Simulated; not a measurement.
# TiH3Br: from a guess to a relaxed structure

Aim: relax a trial structure of TiH3Br and see where it ends.

Method: DFT PBE, scalar-relativistic, plane waves, PAW.

## 1. The system as given

Symmetry: Pm-3m, No. 221, cubic system. Conventional cell: a = 3.874 Å, b = 3.874 Å, c = 3.874 Å, α = 90.00°, β = 90.00°, γ = 90.00°. Ti (site symmetry m-3m) has 6 H at 1.94 Å as nearest neighbours. Around H (site symmetry 4/mmm) lie 2 Ti at 1.94 Å. Br (site symmetry m-3m) is surrounded by 12 H at 2.74 Å.

Structure file:

```cif
data_structure
_symmetry_space_group_name_H-M 'P 1'
_symmetry_Int_Tables_number 1
_cell_length_a 3.8741
_cell_length_b 3.8741
_cell_length_c 3.8741
_cell_angle_alpha 90.000
_cell_angle_beta 90.000
_cell_angle_gamma 90.000
_cell_volume 58.15
loop_
_atom_site_label
_atom_site_type_symbol
_atom_site_fract_x
_atom_site_fract_y
_atom_site_fract_z
_atom_site_occupancy
Ti1 Ti 0.00000 0.00000 0.00000 1
H1 H 0.00000 0.50000 0.00000 1
H2 H 0.00000 0.00000 0.50000 1
H3 H 0.50000 0.00000 0.00000 1
Br1 Br 0.50000 0.50000 0.50000 1
```

Recipe of the guess: species swapped into a database cell of LaAlO3 (Pm-3m, No. 221), with Br on the La sites, Ti on the Al sites and H on the O sites. Its size is a rough estimate.

## 2. A first look at the guess

input.yaml reads:

```yaml
crystal:
  lattice:
    - [3.87413264, 0.0, 0.0]
    - [0.0, 3.87413264, 0.0]
    - [0.0, 0.0, 3.87413264]
  atoms:
    - { symbol: Ti, position: [0.0, 0.0, 0.0], spin: 1.0 }
    - { symbol: H, position: [0.0, 0.5, 0.0] }
    - { symbol: H, position: [0.0, 0.0, 0.5] }
    - { symbol: H, position: [0.5, 0.0, 0.0] }
    - { symbol: Br, position: [0.5, 0.5, 0.5] }
basis:
  ecutwfc: 420
kpoints:
  mp_grid: { grid: [4, 4, 4] }
hamiltonian:
  xc: pbe
scf:
  occupations: { method: gaussian, width: 0.1 }
  lower_state_search: "off"
output:
  forces: true
  stress: true
  eigenvalues: true
  populations: true
magnetization:
  spin_polarized: true
```

Launch:

```sh
> dft run input.yaml --threads 1 --pin off --max-ram 2560MiB --backend cpu --events-out ev --progress --plain --runs-dir out
```

The log of the run:

```text
[... 55 lines left out ...]
SCF 1 converged in 19 iterations: F = -5329.523638 eV  dr2 = 6.25e-11
SCF converged after 19 iterations
Magnetization: 0.0531 μB (11.0265 up, 10.9735 down)
Absolute magnetization: 0.1088 μB (∫|ρ↑−ρ↓|, with the PAW one-centre terms)
Spin contamination: 0.0017 ħ² per cell (⟨S²⟩ above its minimum at these occupations)
Per-site moments (μB) at R_I (Å): [(0.05317893666562383, 0.799039857), (-0.0032706063795436306, 0.799039857), (-0.0032706063795434437, 0.799039857), (-0.0032706063795434536, 0.799039857), (-0.015446023249232606, 1.1300130026460584)]
Free energy (F): -5329.523638 eV
Harris-Foulkes:  -5329.523638 eV  (|F-HF|=4.91e-11)
Internal energy: -5329.513867 eV  (E = F + TS)
E sigma→0 (E₀):  -5329.518752 eV
Entropy (-TS):   -0.009771 eV (-1.954 meV/atom)
Fermi energy:    6.406395 eV
--- Per-component energies (eV) ---
  E_band       = -252.933416
  E_kinetic    = 438.822554
  E_local      = -1306.686617  (includes V_loc(G=0)·N_el)
  E_nonlocal   = 81.170550
  E_hartree    = 486.081329
  E_xc         = -385.882734
  E_vxc        = -256.495622  (∫ρ·V_xc dr)
  E_paw        = -3294.342511  (= ΣΔE_a)
  E_vpaw       = -181.903746  (= ΣTr[D̂ρ^β])
  E_aug_tail   = -0.003445  (compensation charges beyond the density's cutoff)
  E_ewald      = -1348.672993
  E_smearing   = -0.009771  (= −TS)
  E_closure    = -0.000000  (closes the sum)
  Σ components = -5329.523638   (vs F -5329.523638, Δ=0.00e0)
--- Forces (eV/Å), atoms counted from 1 ---
  atom   1  Ti    -0.00000000    -0.00000000    -0.00000000
  atom   2  H      0.00000000    -0.00000000    -0.00000000
  atom   3  H      0.00000000    -0.00000000    -0.00000000
  atom   4  H      0.00000000    -0.00000000     0.00000000
  atom   5  Br     0.00000000     0.00000000     0.00000000
  max |Σ_I F_I| component: 1.64e-30 eV/Å
--- Stress (GPa, compression-positive) ---
       -5.372237       0.000000       0.000000
        0.000000      -5.372237       0.000000
        0.000000       0.000000      -5.372237
  P = ⅓ Tr σ = -5.3722 GPa (-53.722 kbar)
--- Band table (eV; the first three rows and the last of 20) ---
  k-point 0 ↑: bands = ["-52.0340", "-28.2030", "-28.2030", "-28.2030", "-8.9536", "1.2586", "2.2991", "2.2991", "3.7984", "3.7984", "3.7984", "6.8075", "6.8075", "6.8075", "11.2696", "11.2696", "15.1211"]
  k-point 1 ↑: bands = ["-52.0335", "-28.2159", "-28.2023", "-28.2023", "-8.8071", "0.2117", "2.3958", "2.6607", "3.7950", "3.7950", "5.0598", "6.8353", "6.9578", "6.9578", "9.6121", "11.4036", "13.8246"]
  k-point 2 ↑: bands = ["-52.0329", "-28.2289", "-28.2017", "-28.2017", "-8.6482", "-0.6270", "2.4973", "3.7059", "3.7866", "3.7866", "5.7279", "6.8634", "7.1563", "7.1563", "7.7918", "11.7107", "12.7604"]
  k-point 9 ↓: bands = ["-51.9563", "-28.1516", "-28.1516", "-28.1516", "-8.2766", "2.2193", "2.2193", "2.2193", "3.5509", "3.5509", "3.5509", "6.7844", "6.7844", "7.4003", "7.4003", "7.4003", "10.3317"]
--- Löwdin populations: 5 sites ---
  site symbol       q [e]    m [muB]
     0     Ti     10.9939     0.0872
     1      H      1.2745    -0.0050
     2      H      1.2745    -0.0050
     3      H      1.2745    -0.0050
     4     Br      7.0971    -0.0196
  spilling = 0.003894 (of n_electrons = 22.000000)
```

Run time: 2.8 s. Hardware: 1 thread of Intel Xeon Platinum 8488C (Sapphire Rapids), shared host; peak memory 0.36 GiB.

By site:

| atom | moment in the atom's sphere (μB) | Löwdin electrons |
| --- | --- | --- |
| Ti1 | 0.05 | 10.99 |
| H2 | 0.00 | 1.27 |
| H3 | 0.00 | 1.27 |
| H4 | 0.00 | 1.27 |
| Br5 | -0.02 | 7.10 |

The probe gives pressure -5.4 GPa, largest force 0.00 eV/Å, gap on this mesh none (metal). A cheap, loose relaxation comes first.

## 3. A loose first relaxation

input.yaml, as its differences from that of step 2:

```diff
@@ -27 +27,6 @@
   spin_polarized: true
+relax:
+  adjacent_minimum: "off"
+  f_tol: 0.04
+  max_steps: 70
+  cell: { stress_tol: 0.4 }
```

Launch:

```sh
> dft run input.yaml --threads 1 --pin off --max-ram 2560MiB --backend cpu --events-out ev --progress --plain --runs-dir out
```

The log of the run:

```text
Warning: RAYON_NUM_THREADS=1 ignored (pool sized by the plan → 1); use --threads N
Engine: dft, x86_64-unknown-linux-gnu
Pseudopotentials: kind: paw
Pseudopotential: Ti, paw, valence charge 12, recommended cutoff 420 eV (normal), Ti.paw
Pseudopotential: H, paw, valence charge 1, recommended cutoff 420 eV (normal), H.paw
Pseudopotential: Br, paw, valence charge 7, recommended cutoff 420 eV (normal), Br.paw
Functional definition: PBE
  parameter kappa = 0.804
  parameter beta = 0.06672455060314922
  exchange = pbe_x(kappa = kappa, mu = beta*pi^2/3)
  correlation = pbe_c(beta = beta)
Crystal: 5 atoms, lattice volume = 58.146 Å³
Basis set: ecut = 420 eV, 1141 PW (Γ), exchange–correlation on 54×54×54 points (8 copies of the dense FFT grid, shifted against one another)
Bands: 17, of which v1, the nominal top of the filled ones, is band 11 counted from 1 (10 counted from 0)
Symmetry: 48 space group operations
Space group: Pm-3m (ITA 221), of the structure as read, at distance tolerance 3.9e-5 Å
Magnetic group: BNS 221.92 (UNI 1594), of the structure as read, at distance tolerance 3.9e-5 Å
k-points: 10 of 64
Non-local potential: Ti, projectors of the file, l = 0: 3, l = 1: 2, l = 2: 3, l = 3: 1
Non-local potential: H, projectors of the file, l = 0: 2, l = 1: 1
Non-local potential: Br, projectors of the file, l = 0: 2, l = 1: 2, l = 2: 2
PAW form: soft (Blöchl's): semilocal exchange-correlation on the pseudo side does not see the compensation charge
PAW one-centre angular grid: Ti, 590 points (default); XC on 64 Gauss nodes
PAW one-centre angular grid: H, 110 points (default); XC on 64 Gauss nodes
PAW one-centre angular grid: Br, 110 points (default); XC on 64 Gauss nodes
Initial density: superposition of atomic densities (chi_scale 0.1, normalization cell, long waves kept (reshape's long-wave potential 0.00 eV rms))
Starting moments: Σ|m| = 1 μB on 1 of 5 sites
Initial wavefunctions: pseudopotential atomic-orbital guess
Functional: x = pbe(κ = 0.804, μ = 0.2195149727645171), c = pbe(β = 0.06672455060314922)
SCF iter   1: F=—  HF=-5334.011689 eV  |F-HF|=—  |Δ(HF+E_count)|=         —  Δρ=1.25e-1 (↑1.25e-1 ↓8.48e-2)  dr2=5.83e1  dr2_m=3.26e-1  M=1.511 μB ∫|m|=1.963 μB  β_m=1.00  ethr=3.10e-3  ⟨swp⟩=5.4  Hψ=1640  notcnv=0
preconditioner: auto → Resta (q_TF=auto, 2.320 Å⁻¹)  ε∞=8.8  [insulator: Δε(μ)=0.119 eV  Ē_g=6.519 eV  σ=0.100 eV  W_gap=0.59  n_scr=18 (ndim 8)  ℏωp=18.2 eV  f_vac=0.000  D(μ)=2.46/eV (n_scr^D=18)  ε∞_Penn≈8.8]
spin=Collinear: Resta preconditioning applied to the charge; magnetization (m = ρ↑ − ρ↓) channel mixes plain (no charge-response kernel on spin).
SCF iter   2: F=—  HF=-5332.122835 eV  |F-HF|=—  |Δ(HF+E_count)|=    1.89e0  Δρ=1.10e-1 (↑1.10e-1 ↓4.01e-2)  dr2=1.26e1  dr2_m=1.25e0  M=0.000 μB ∫|m|=0.273 μB  β_m=0.30  ethr=3.10e-3  ⟨swp⟩=3.0  Hψ=938  notcnv=0  defer=20
SCF iter   3: F=—  HF=-5330.167361 eV  |F-HF|=—  |Δ(HF+E_count)|=    1.96e0  Δρ=6.75e-2 (↑6.75e-2 ↓2.68e-2)  dr2=4.39e0  dr2_m=5.42e-1  M=0.000 μB ∫|m|=0.377 μB  β_m=0.30  ethr=3.10e-3  ⟨swp⟩=2.9  Hψ=821  notcnv=0  defer=23
SCF iter   4: F=—  HF=-5331.830094 eV  |F-HF|=—  |Δ(HF+E_count)|=    1.66e0  Δρ=1.30e-1 (↑1.30e-1 ↓7.03e-2)  dr2=3.95e1  dr2_m=5.64e-1  M=1.463 μB ∫|m|=1.952 μB  β_m=1.00  ethr=3.10e-3  ⟨swp⟩=3.6  Hψ=861  notcnv=0  defer=23
SCF iter   5: F=—  HF=-5329.440498 eV  |F-HF|=—  |Δ(HF+E_count)|=    2.39e0  Δρ=5.80e-2 (↑5.80e-2 ↓2.52e-2)  dr2=1.43e0  dr2_m=8.39e-1  M=0.053 μB ∫|m|=0.639 μB  β_m=0.30  ethr=3.10e-3  ⟨swp⟩=3.0  Hψ=853  notcnv=0  defer=17
SCF iter   6: F=—  HF=-5329.453995 eV  |F-HF|=—  |Δ(HF+E_count)|=   1.35e-2  Δρ=2.93e-2 (↑1.43e-2 ↓2.93e-2)  dr2=3.33e-1  dr2_m=2.13e-1  M=0.188 μB ∫|m|=0.930 μB  β_m=0.30  ethr=3.10e-3  ⟨swp⟩=2.7  Hψ=704  notcnv=0  defer=18
SCF iter   7: F=—  HF=-5329.450278 eV  |F-HF|=—  |Δ(HF+E_count)|=   3.72e-3  Δρ=1.77e-2 (↑1.65e-2 ↓1.77e-2)  dr2=1.01e-2  dr2_m=1.55e-1  M=0.187 μB ∫|m|=0.769 μB  β_m=0.30  ethr=1.51e-3  ⟨swp⟩=2.4  Hψ=524  notcnv=0  defer=18
SCF iter   8: F=—  HF=-5329.475162 eV  |F-HF|=—  |Δ(HF+E_count)|=   2.49e-2  Δρ=1.47e-2 (↑1.47e-2 ↓1.25e-2)  dr2=4.10e-3  dr2_m=9.81e-2  M=0.185 μB ∫|m|=0.681 μB  β_m=0.30  ethr=4.59e-5  ⟨swp⟩=1.7  Hψ=501  notcnv=0  defer=17
Mixer restart at iter 8: flushing history
spin-set hold released at iteration 8 (site moments contracting): the magnetisation degrees of freedom join the quasi-Newton model from the next iteration; the mixer history was flushed
SCF iter   9: F=—  HF=-5329.490207 eV  |F-HF|=—  |Δ(HF+E_count)|=   1.50e-2  Δρ=1.04e-2 (↑1.04e-2 ↓1.01e-2)  dr2=3.82e-4  dr2_m=5.56e-2  M=0.185 μB ∫|m|=0.639 μB  β_m=0.65  ethr=1.86e-5  ⟨swp⟩=1.8  Hψ=416  notcnv=0  defer=16
SCF iter  10: F=—  HF=-5329.524099 eV  |F-HF|=—  |Δ(HF+E_count)|=   3.39e-2  Δρ=9.41e-3 (↑9.41e-3 ↓1.60e-3)  dr2=9.93e-2  dr2_m=1.01e-2  M=0.092 μB ∫|m|=0.412 μB  β_m=0.65  ethr=1.74e-6  ⟨swp⟩=2.7  Hψ=702  notcnv=0  defer=16
SCF iter  11: F=—  HF=-5329.518497 eV  |F-HF|=—  |Δ(HF+E_count)|=   5.60e-3  Δρ=2.22e-3 (↑1.58e-3 ↓2.22e-3)  dr2=3.48e-4  dr2_m=1.91e-3  M=0.115 μB ∫|m|=0.361 μB  β_m=0.82  ethr=1.74e-6  ⟨swp⟩=2.6  Hψ=720  notcnv=0  defer=16
SCF iter  12: F=—  HF=-5329.523127 eV  |F-HF|=—  |Δ(HF+E_count)|=   4.63e-3  Δρ=6.54e-4 (↑6.54e-4 ↓3.89e-4)  dr2=1.34e-4  dr2_m=1.33e-4  M=0.070 μB ∫|m|=0.199 μB  β_m=0.91  ethr=1.58e-6  ⟨swp⟩=2.4  Hψ=559  notcnv=0  defer=16
SCF iter  13: F=—  HF=-5329.523629 eV  |F-HF|=—  |Δ(HF+E_count)|=   5.03e-4  Δρ=1.25e-4 (↑1.24e-4 ↓1.25e-4)  dr2=2.40e-6  dr2_m=7.50e-6  M=0.060 μB ∫|m|=0.134 μB  β_m=0.96  ethr=6.11e-7  ⟨swp⟩=2.2  Hψ=568  notcnv=0  defer=16
SCF iter  14: F=—  HF=-5329.523634 eV  |F-HF|=—  |Δ(HF+E_count)|=   5.16e-6  Δρ=5.69e-5 (↑5.69e-5 ↓3.38e-5)  dr2=5.95e-7  dr2_m=1.04e-6  M=0.056 μB ∫|m|=0.119 μB  β_m=0.98  ethr=1.09e-8  ⟨swp⟩=3.0  Hψ=642  notcnv=0  defer=15
SCF iter  15: F=—  HF=-5329.523637 eV  |F-HF|=—  |Δ(HF+E_count)|=   2.77e-6  Δρ=2.66e-5 (↑1.31e-5 ↓2.66e-5)  dr2=2.08e-7  dr2_m=2.03e-7  M=0.055 μB ∫|m|=0.113 μB  β_m=0.99  ethr=2.71e-9  ⟨swp⟩=2.1  Hψ=558  notcnv=0  defer=15
iter 16 did not close the SCF: its close was put off for a magnetic moment that had not settled (scf_convergence_deferred on its scf_iter line)
SCF iter  16: F=-5329.523638 eV  HF=-5329.523638 eV  |F-HF|=3.81e-8  |Δ(HF+E_count)|=   3.31e-7  Δρ=1.17e-5 (↑1.17e-5 ↓1.08e-5)  dr2=3.94e-9  dr2_m=6.62e-8  M=0.054 μB ∫|m|=0.111 μB  β_m=0.99  ethr=4.55e-10  ⟨swp⟩=8.7  Hψ=1600  notcnv=0
iter 17 did not close the SCF: its close was put off for a magnetic moment that had not settled (scf_convergence_deferred on its scf_iter line)
SCF iter  17: F=-5329.523638 eV  HF=-5329.523638 eV  |F-HF|=1.47e-9  |Δ(HF+E_count)|=   2.07e-7  Δρ=3.38e-6 (↑2.09e-6 ↓3.38e-6)  dr2=4.36e-9  dr2_m=3.57e-9  M=0.053 μB ∫|m|=0.109 μB  β_m=1.00  ethr=1.79e-11  ⟨swp⟩=2.6  Hψ=1307  notcnv=0
iter 18 did not close the SCF: its close was put off for a magnetic moment that had not settled (scf_convergence_deferred on its scf_iter line)
SCF iter  18: F=-5329.523638 eV  HF=-5329.523638 eV  |F-HF|=1.55e-11  |Δ(HF+E_count)|=   9.63e-9  Δρ=6.56e-7 (↑3.36e-7 ↓6.56e-7)  dr2=1.39e-10  dr2_m=1.24e-10  M=0.053 μB ∫|m|=0.109 μB  β_m=1.00  ethr=1.79e-11  ⟨swp⟩=1.6  Hψ=1005  notcnv=0
SCF iter  19: F=-5329.523638 eV  HF=-5329.523638 eV  |F-HF|=4.91e-11  |Δ(HF+E_count)|=  6.33e-10  Δρ=2.50e-7 (↑2.50e-7 ↓6.76e-8)  dr2=5.97e-11  dr2_m=9.56e-12  M=0.053 μB ∫|m|=0.109 μB  ethr=1.00e-12  ⟨swp⟩=1.1  Hψ=976  notcnv=0
SCF 1 converged in 19 iterations: F = -5329.523638 eV  dr2 = 5.97e-11
relax step   1: F+E_penalty+E_count = -5329.52363773 eV  Δ(F+E_penalty+E_count) = +0.000e0 eV  max|allowed force component| = 1.473e-29 eV/Å  Δτ_max = 0.0000 Å  P = -5.372 GPa  Ω = 58.146 Å³  (19 SCF iters, dr2 threshold 1.00e-7 eV, accepted)
[... 23 lines left out ...]
relax step   2: F+E_penalty+E_count = -5329.60027994 eV  Δ(F+E_penalty+E_count) = -7.664e-2 eV  max|allowed force component| = 1.355e-30 eV/Å  Δτ_max = 0.0000 Å  P = +3.118 GPa  Ω = 50.954 Å³  energy of the carried Pulay correction = +5.247e-3 eV  (13 SCF iters, dr2 threshold 5.00e-7 eV, accepted)
[... 26 lines left out ...]
relax step   3: F+E_penalty+E_count = -5329.61805891 eV  Δ(F+E_penalty+E_count) = -1.778e-2 eV  max|allowed force component| = 1.616e-30 eV/Å  Δτ_max = 0.0000 Å  P = -0.391 GPa  Ω = 53.379 Å³  energy of the carried Pulay correction = +3.402e-3 eV  (14 SCF iters, dr2 threshold 5.00e-7 eV, accepted)
[... 10 lines left out ...]
relax step   4: F+E_penalty+E_count = -5329.61511048 eV  Δ(F+E_penalty+E_count) = +2.948e-3 eV  max|allowed force component| = 1.699e-30 eV/Å  Δτ_max = 0.0000 Å  P = -0.417 GPa  Ω = 53.379 Å³  stress off target by 4.17e-1 GPa  SCF on the basis re-selected at this cell (its energy is not comparable with the rows above)  (5 SCF iters)
[... 21 lines left out ...]
relax step   5: F+E_penalty+E_count = -5329.61575507 eV  Δ(F+E_penalty+E_count) = -6.446e-4 eV  max|allowed force component| = 6.653e-30 eV/Å  Δτ_max = 0.0000 Å  P = -0.025 GPa  Ω = 53.079 Å³  energy of the carried Pulay correction = +2.296e-4 eV  (10 SCF iters, dr2 threshold 4.34e-7 eV, accepted)
[... 16 lines left out ...]
relax step   6: F+E_penalty+E_count = -5329.61558369 eV  Δ(F+E_penalty+E_count) = +1.714e-4 eV  max|allowed force component| = 4.437e-30 eV/Å  Δτ_max = 0.0000 Å  P = -0.027 GPa  Ω = 53.079 Å³  stress off target by 2.66e-2 GPa  SCF on the basis re-selected at this cell (its energy is not comparable with the rows above)  (8 SCF iters)
basis re-selected at this cell: Δ(F+E_penalty+E_count) = +1.714e-4 eV, ΔP = -0.002 GPa vs the last step (what re-selecting the basis moved, of the pressure what is left beyond the Pulay correction that the steps carried, after the strain that the cell walked since its last selection, with what the two solves' SCF thresholds leave and, on support functions, any second-order correction that the steps lacked; it is no measure of the basis error at this ecutwfc). This SCF's stress stands 2.66e-2 GPa from its target on what of the cell is left free (relax.cell.stress_tol is 4.00e-1 GPa) and its largest allowed force component is 4.44e-30 eV/Å (relax.f_tol is 4.00e-2 eV/Å): within both
SCF converged after 8 iterations
Magnetization: 0.0000 μB (11.0000 up, 11.0000 down)
Absolute magnetization: 0.0000 μB (∫|ρ↑−ρ↓|, with the PAW one-centre terms)
Spin contamination: 0.0000 ħ² per cell (⟨S²⟩ above its minimum at these occupations)
Per-site moments (μB) at R_I (Å): [(5.765754432195989e-6, 0.7751171597060977), (-3.6248798433641253e-7, 0.7751171597060977), (-3.624879843654257e-7, 0.7751171597060977), (-3.624879843393802e-7, 0.7751171597060977), (-1.5420446354628836e-6, 1.096181199684476)]
Free energy (F): -5329.615584 eV
Harris-Foulkes:  -5329.615584 eV  (|F-HF|=0.00e0)
Internal energy: -5329.607806 eV  (E = F + TS)
E sigma→0 (E₀):  -5329.611695 eV
Entropy (-TS):   -0.007777 eV (-1.555 meV/atom)
Fermi energy:    7.631707 eV
--- Per-component energies (eV) ---
  E_band       = -230.161464
  E_kinetic    = 442.979075
  E_local      = -1249.623886  (includes V_loc(G=0)·N_el)
  E_nonlocal   = 81.464918
  E_hartree    = 468.056404
  E_xc         = -387.509650
  E_vxc        = -258.716436  (∫ρ·V_xc dr)
  E_paw        = -3294.673550  (= ΣΔE_a)
  E_vpaw       = -182.374369  (= ΣTr[D̂ρ^β])
  E_aug_tail   = -0.003584  (compensation charges beyond the density's cutoff)
  E_ewald      = -1390.297533
  E_smearing   = -0.007777  (= −TS)
  E_closure    = 0.000000  (closes the sum)
  Σ components = -5329.615584   (vs F -5329.615584, Δ=0.00e0)
--- Forces (eV/Å), atoms counted from 1 ---
  atom   1  Ti     0.00000000    -0.00000000    -0.00000000
  atom   2  H      0.00000000     0.00000000    -0.00000000
  atom   3  H      0.00000000    -0.00000000    -0.00000000
  atom   4  H      0.00000000     0.00000000    -0.00000000
  atom   5  Br     0.00000000     0.00000000     0.00000000
  max |Σ_I F_I| component: 9.37e-30 eV/Å
--- Stress (GPa, compression-positive) ---
       -0.026634       0.000000      -0.000000
        0.000000      -0.026634      -0.000000
       -0.000000      -0.000000      -0.026634
  P = ⅓ Tr σ = -0.0266 GPa (-0.266 kbar)
--- Band table (eV; the first three rows and the last of 20) ---
  k-point 0 ↑: bands = ["-50.6514", "-26.8355", "-26.8355", "-26.8355", "-8.2753", "2.3011", "3.0897", "3.0897", "4.6929", "4.6929", "4.6929", "8.1365", "8.1365", "8.1365", "12.9175", "12.9175", "16.9178"]
  k-point 1 ↑: bands = ["-50.6505", "-26.8554", "-26.8345", "-26.8345", "-8.0833", "0.9082", "3.2057", "3.5959", "4.6873", "4.6873", "6.1915", "8.1727", "8.3137", "8.3137", "11.2285", "13.0369", "15.2785"]
  k-point 2 ↑: bands = ["-50.6495", "-26.8751", "-26.8336", "-26.8336", "-7.8700", "-0.1004", "3.3283", "4.6759", "4.6759", "4.7686", "6.9453", "8.2093", "8.5589", "8.5589", "9.2756", "13.5149", "13.8031"]
  k-point 9 ↓: bands = ["-50.6458", "-26.8700", "-26.8700", "-26.8700", "-7.3656", "2.8677", "2.8677", "2.8677", "4.4890", "4.4890", "4.4890", "8.0900", "8.0900", "8.7632", "8.7632", "8.7632", "11.9201"]
--- Relaxed structure (4 steps of the walk, 4 accepted, 2 SCFs on fresh bases) ---
  F+E_penalty+E_count = -5329.61558369 eV   max|allowed force component| = 4.437e-30 eV/Å   (the final SCF, on the basis selected at the relaxed cell)
  cell:  # Å, volume = 53.0787 Å³
    - [3.7581438046356257, -1.1555579666323415e-33, -5.135813185032629e-34]
    - [8.9876730738071e-34, 3.7581438046356257, -1.2839532962581572e-34]
    - [2.5679065925163143e-34, -3.8518598887744713e-34, 3.7581438046356257]
  atoms:
    - { symbol: Ti, position: [3.8444368380207614e-33, -2.1873519940462895e-33, 4.242137200574637e-34] }
    - { symbol: H, position: [-1.3919512689385409e-33, 0.49999999999999994, -1.0605343001436586e-34] }
    - { symbol: H, position: [-1.789651631492421e-33, 3.3141696879489295e-34, 0.49999999999999994] }
    - { symbol: H, position: [0.49999999999999994, 5.302671500718454e-34, -2.386202175323222e-34] }
    - { symbol: Br, position: [0.49999999999999994, 0.49999999999999994, 0.49999999999999994] }
--- Löwdin populations: 5 sites ---
  site symbol       q [e]    m [muB]
     0     Ti     11.0504     0.0000
     1      H      1.2687    -0.0000
     2      H      1.2687    -0.0000
     3      H      1.2687    -0.0000
     4     Br      7.0520    -0.0000
  spilling = 0.004150 (of n_electrons = 22.000000)
```

Wall time 12 s (1 thread of Intel Xeon Platinum 8488C (Sapphire Rapids), shared host); peak memory 0.35 GiB.

The steps of the relaxation:

| step | E - E(step 1) (eV/cell) | largest force component (eV/Å) | pressure (GPa) | volume (Å³) |
| --- | --- | --- | --- | --- |
| 1 | 0.0000 | 0.0000 | -5.37 | 58.15 |
| 2 | -0.0766 | 0.0000 | 3.12 | 50.95 |
| 3 | -0.0944 | 0.0000 | -0.39 | 53.38 |
| 4 | -0.0915 | 0.0000 | -0.42 | 53.38 |
| 5 | -0.0921 | 0.0000 | -0.03 | 53.08 |
| 6 | -0.0919 | 0.0000 | -0.03 | 53.08 |

Step 1 is the start. Steps 4, 6 each repeat the geometry before them on a plane-wave basis chosen anew, so the energy can jump there without any move.

|  | before | after | change |
| --- | --- | --- | --- |
| a (Å) | 3.874 | 3.758 | -3.0 % |
| b (Å) | 3.874 | 3.758 | -3.0 % |
| c (Å) | 3.874 | 3.758 | -3.0 % |
| volume (Å³/atom) | 11.63 | 10.62 | -8.7 % |
| shortest distance (Å) | 1.937 | 1.879 | -3.0 % |
| space group (0.01 Å) | Pm-3m | Pm-3m | same |

The run keeps the 48 symmetry operations of the start, so it could not have lowered the symmetry.

By site:

| atom | Löwdin electrons |
| --- | --- |
| Ti1 | 11.05 |
| H2 | 1.27 |
| H3 | 1.27 |
| H4 | 1.27 |
| Br5 | 7.05 |

(Continued in part 2 of 2.)
